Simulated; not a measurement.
# CuI (P6_3mc): scan of the energy under strain, by script

What does a strain cost in CuI (P6_3mc)? The task is a scan of the energy under strain, for CuI (P6_3mc).

Program: an electronic-structure code, driven from Python. Level of theory: DFT PBEsol+D4, plane waves, PAW. These are calculated values, not measurements.

### Step 1. The system

Symmetry: P6_3mc, No. 186, hexagonal system. The conventional cell has a = 4.310 Å, b = 4.310 Å, c = 7.090 Å, α = 90.00°, β = 90.00°, γ = 120.00°. Cu (site symmetry 3m) has 4 I at 2.62 to 2.73 Å as nearest neighbours. Around I (site symmetry 3m) lie 4 Cu at 2.62 to 2.73 Å.

The script holds or builds the structure itself.

### Step 2. The code

The input, run_strain.py:

```python
"""Energy of CuI under tetragonal strain, ions carried with the cell."""

import dft as az
import numpy as np

VECTORS = np.array([
    [4.31, 0.0, 0.0],
    [-2.155, 3.73256949, 0.0],
    [0.0, 0.0, 7.09],
])
SITES = [
    ("Cu", (1 / 3, 2 / 3, 0.0)),
    ("Cu", (2 / 3, 1 / 3, 0.5)),
    ("I", (1 / 3, 2 / 3, 0.385)),
    ("I", (2 / 3, 1 / 3, 0.885)),
]


def crystal_on(cell):
    crystal = az.Crystal(lattice=az.Lattice.of(cell))
    for symbol, position in SITES:
        crystal = crystal.atom(symbol, position)
    return crystal

# clamped ions: the fractional positions stay as typed
values = np.linspace(-0.03, 0.03, 7)
energies = []
for d in values:
    strain = np.diag([d, d, (1 + d) ** -2 - 1])
    cell = VECTORS @ (np.eye(3) + strain)
    job = (
        crystal_on(cell).calculation()
        .functional(az.Functional.PBESOL, dispersion="d4")
        .basis(16 * az.Ha)
        .pseudopotentials("paw")
        .occupations("fermi_dirac", width=0.02)
        .kpoints(6, 6, 4)
    )
    data = job.run().report
    energies.append(data["free_energy_ev"] / len(SITES))
    print(f"d = {d:+.4f}  F = {energies[-1]:.5f} eV/atom")
energies = np.array(energies)

for value, e in zip(values, energies):
    print(f"strain {value:7.3f}   E - Emin = {1000 * (e - energies.min()):9.3f} meV/atom")
np.savetxt("strain.csv", np.column_stack([values, energies]), fmt="%.6f", delimiter=",", header="strain,energy_eV_per_atom")
curvature = 2 * np.polyfit(values, energies, 3)[1]
volume = abs(np.linalg.det(VECTORS)) / len(SITES)
print(f"d2E/dd2 over the volume: {curvature / volume * 160.21766:.1f} GPa")
```

### Step 3. The input behind the calls

The package turns the script's settings into the engine's input (first run):

```yaml
crystal:
  lattice:
    - [4.1807, 0.0, 0.0]
    - [-2.09035, 3.6205924053, 0.0]
    - [0.0, 0.0, 7.535338505686046]
  atoms:
    - { symbol: Cu, position: [0.3333333333333333, 0.6666666666666666, 0.0] }
    - { symbol: Cu, position: [0.6666666666666666, 0.3333333333333333, 0.5] }
    - { symbol: I, position: [0.3333333333333333, 0.6666666666666666, 0.385] }
    - { symbol: I, position: [0.6666666666666666, 0.3333333333333333, 0.885] }
basis:
  ecutwfc: 435.382179935808
kpoints:
  mp_grid:
    grid: [6, 6, 4]
hamiltonian:
  xc: pbesol
  dispersion: d4
  pseudopotentials:
    kind: paw
scf:
  occupations:
    method: fermi_dirac
    width: 0.02
```

### Step 4. The run

Started as:

```bash
$ python run_strain.py
```

The program printed:

```text
d = -0.0300  F = -7010.79234 eV/atom
d = -0.0200  F = -7010.80768 eV/atom
d = -0.0100  F = -7010.81797 eV/atom
d = +0.0000  F = -7010.82304 eV/atom
d = +0.0100  F = -7010.82270 eV/atom
d = +0.0200  F = -7010.81666 eV/atom
d = +0.0300  F = -7010.80462 eV/atom
strain  -0.030   E - Emin =    30.699 meV/atom
strain  -0.020   E - Emin =    15.362 meV/atom
strain  -0.010   E - Emin =     5.071 meV/atom
strain   0.000   E - Emin =     0.000 meV/atom
strain   0.010   E - Emin =     0.344 meV/atom
strain   0.020   E - Emin =     6.383 meV/atom
strain   0.030   E - Emin =    18.424 meV/atom
d2E/dd2 over the volume: 306.9 GPa
```

It took 64 s on 1 thread of Arm Neoverse V1, shared host; peak memory 0.43 GiB.

File strain.csv afterwards:

```csv
# strain,energy_eV_per_atom
-0.030000,-7010.792342
-0.020000,-7010.807680
-0.010000,-7010.817971
0.000000,-7010.823042
0.010000,-7010.822698
0.020000,-7010.816659
0.030000,-7010.804618
```

### Step 5. Inputs of later runs

The engine's inputs for some of the other runs:

Run 2, against run 1:

```diff
@@ -3,3 +3,3 @@
-    - [4.1807, 0.0, 0.0]
-    - [-2.09035, 3.6205924053, 0.0]
-    - [0.0, 0.0, 7.535338505686046]
+    - [4.2238, 0.0, 0.0]
+    - [-2.1119, 3.6579181002, 0.0]
+    - [0.0, 0.0, 7.382340691378593]
```

Run 3, against run 1:

```diff
@@ -3,3 +3,3 @@
-    - [4.1807, 0.0, 0.0]
-    - [-2.09035, 3.6205924053, 0.0]
-    - [0.0, 0.0, 7.535338505686046]
+    - [4.2669, 0.0, 0.0]
+    - [-2.13345, 3.6952437951, 0.0]
+    - [0.0, 0.0, 7.233955718804203]
```

Run 7, against run 1:

```diff
@@ -3,3 +3,3 @@
-    - [4.1807, 0.0, 0.0]
-    - [-2.09035, 3.6205924053, 0.0]
-    - [0.0, 0.0, 7.535338505686046]
+    - [4.439299999999999, 0.0, 0.0]
+    - [-2.2196499999999997, 3.8445465747, 0.0]
+    - [0.0, 0.0, 6.683004995758318]
```

### Step 6. What each run gave

From the records of these 7 runs:

```
run  strain  energy from run 4 (meV/atom)  SCF cycles  CPU time (s)
  1  -0.030                         30.70           8           8.9
  2  -0.020                         15.36           8           8.8
  3  -0.010                          5.07           8           9.1
  4   0.000                          0.00           8           9.2
  5   0.010                          0.34           8           8.9
  6   0.020                          6.38           8           8.9
  7   0.030                         18.42           8           8.9
```

### Step 7. Results

| quantity | value |
| --- | --- |
| curvature under the strain | 306.9 GPa |
| runs compared | 7 |
| range of energy | 30.70 meV/atom |
| lowest point, strain | 0.000 |

What this shows: Against the unstrained cell the energy per atom changes by +30.70 meV at one end of the scan and +18.42 meV at the other, and its second derivative over the volume is 306.9 GPa. What to keep in mind:
- The curvature belongs to this strain pattern and to the cell's stress; it equals a single elastic constant only for simple patterns.
- Without a Hubbard U or exact exchange, semilocal functionals often make such 3d compounds metallic or too weakly gapped.
- The ions keep their fractional positions (clamped ions).
